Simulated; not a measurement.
# RbBr (Fm-3m): relaxation of the ions in Python

Where do the atoms of RbBr (Fm-3m) settle in the given cell? A script is to give a relaxation of the ions; the system is RbBr (Fm-3m).

The COD entry's cell or inner coordinates are ideal or old and differ from later refinements, so a difference from it is no clean test against experiment.

Computed with an electronic-structure code through its Python package. Level of theory: DFT PBE, plane waves, PAW.

## (1) The structure

Symmetry: Fm-3m, No. 225, cubic system. The conventional cell has a = 6.854 Å, b = 6.854 Å, c = 6.854 Å, α = 90.00°, β = 90.00°, γ = 90.00°. Around Rb (site symmetry m-3m) lie 6 Br at 3.43 Å. Br (site symmetry m-3m) has 6 Rb at 3.43 Å as nearest neighbours.

The script holds or builds the structure itself.

## (2) The code

The input, relax_rbbr.py:

```python
# -*- coding: utf-8 -*-
from dataclasses import dataclass
import json

import dft as az
import matplotlib.pyplot as plt
import numpy as np


@dataclass
class RunConfig:
    filling: str = "fixed"
    mesh: tuple[int, ...] = (4, 4, 4)
    functional: str = "pbe"
    force_tol: float = 0.02


opts = RunConfig()


def main():
    rbbr = (
        az.Lattice.of((0.0, 3.427, 3.427), (3.427, 0.0, 3.427), (3.427, 3.427, 0.0))
        .atom("Rb", (0.0, 0.0, 0.0))
        .atom("Br", (0.5, 0.5, 0.5))
    )

    calc = (
        rbbr.move(1, to=(0.495623, 0.513131, 0.495623)).calculation()
        .basis(16 * az.Ha)
        .occupations(opts.filling)
        .kpoints(mesh=opts.mesh)
        .functional(opts.functional)
        .relax(force_tolerance=opts.force_tol, max_steps=60)
    )
    result = calc.run(threads=1, events_out="rbbr.ndjson")
    with open("rbbr.ndjson") as stream:
        events = [json.loads(line) for line in stream]
    steps = [e["data"] for e in events if e["event"] == "relax_step"]
    report = result.report
    print("step   energy (eV)     max comp. (eV/A)  SCF")
    for s in steps:
        print(f"{s['step']:4d} {s['lagrangian_ev']:15.5f} {s['allowed_force_max_ev_ang']:12.4f} {s['n_scf']:5d}")

    first, last = steps[0], steps[-1]
    symbols = [site.symbol for site in result.lattice.sites]
    print(f"energy gained {first['lagrangian_ev'] - last['lagrangian_ev']:.4f} eV in {len(steps) - 1} steps")

    print("relaxed fractional positions")
    for site in result.lattice.sites:
        print(f"  {site.symbol:2s}", " ".join(f"{v % 1:8.5f}" for v in np.round(site.position_frac, 5)))

    fig, (top, bottom) = plt.subplots(2, 1, sharex=True, figsize=(4.5, 4))
    top.plot([s["lagrangian_ev"] - last["lagrangian_ev"] for s in steps], "o-")
    top.set_ylabel("E - E(final) (eV)")
    bottom.semilogy([max(s["allowed_force_max_ev_ang"], 1e-6) for s in steps], "s-")
    bottom.set(xlabel="step", ylabel="largest force (eV/A)")
    fig.tight_layout()
    fig.savefig("relax.png", dpi=100)

    energy = report["free_energy_ev"]
    print("RbBr: {:.6f} eV = {:.6f} Ry = {:.6f} Ha".format(energy, energy / 13.605693, energy / 27.211386))
    print("Fermi level {:.4f} eV, {} k-points, {} symmetry operations".format(report["fermi_energy_ev"], report["n_kpoints"], report["n_symmetry_ops"]))


if __name__ == "__main__":
    main()
```

## (3) The calls as engine input

The package turns the script's settings into the engine's input:

```yaml
crystal:
  lattice:
    - [0.0, 3.427, 3.427]
    - [3.427, 0.0, 3.427]
    - [3.427, 3.427, 0.0]
  atoms:
    - { symbol: Rb, position: [0.0, 0.0, 0.0] }
    - { symbol: Br, position: [0.495623, 0.513131, 0.495623] }
basis:
  ecutwfc: 435.382179935808
kpoints:
  mp_grid:
    grid: [4, 4, 4]
hamiltonian:
  xc: pbe
scf:
  occupations:
    method: fixed
relax:
  f_tol: 0.02
  max_steps: 60
```

## (4) The run

Started as:

```console
> python relax_rbbr.py
```

Output:

```text
step   energy (eV)     max comp. (eV/A)  SCF
   1     -6054.05156       0.0373     6
   2     -6054.05266       0.0218     4
   3     -6054.05324       0.0008     4
energy gained 0.0017 eV in 2 steps
relaxed fractional positions
  Rb  0.99786  0.00643  0.99786
  Br  0.49777  0.50670  0.49777
RbBr: -6054.053235 eV = -444.964710 Ry = -222.482355 Ha
Fermi level 1.2202 eV, 13 k-points, 6 symmetry operations
```

Wall time 5 s (1 thread of Arm Neoverse V1, shared host); peak memory 0.41 GiB.

## (5) Size and end state of the run

The report of the run holds:

```tsv
item	value
SCF cycles in all	14
k-points solved	13
plane waves	1639
bands	12
valence electrons	16
free energy (eV)	-6054.05324
Fermi level (eV)	1.220
lowest empty less highest filled level on the mesh, by band count (eV)	4.365
```

## (6) How the relaxation went

Step by step:

| step | E - E(step 1) (eV/cell) | largest force component (eV/Å) |
| --- | --- | --- |
| 1 | 0.0000 | 0.0373 |
| 2 | -0.0011 | 0.0218 |
| 3 | -0.0017 | 0.0008 |

Step 1 is the start.

## (7) Results

```
                    quantity                               value
                 free energy  -6054.0532 eV (-3027.0266 eV/atom)
     moves of the relaxation                                   2
               energy gained                        0.8 meV/atom
last largest force component                         0.0008 eV/Å
```

The relaxation took 2 moves; the largest shift is 0.025 Å. The script had first distorted the structure, so the gain undoes that, in part or whole. What to keep in mind:
- With fixed filling the reported Fermi level is the top filled level among the k-points of the SCF.
- An absolute Fermi energy rests on an arbitrary zero of the periodic potential and has no direct meaning.
- Energies along a relaxation are free energies. A last row that repeats the one before re-solves the same geometry more tightly.
- Of the deposited cell: the entry's cell lengths or inner coordinates differ somewhat from later room-temperature determinations.
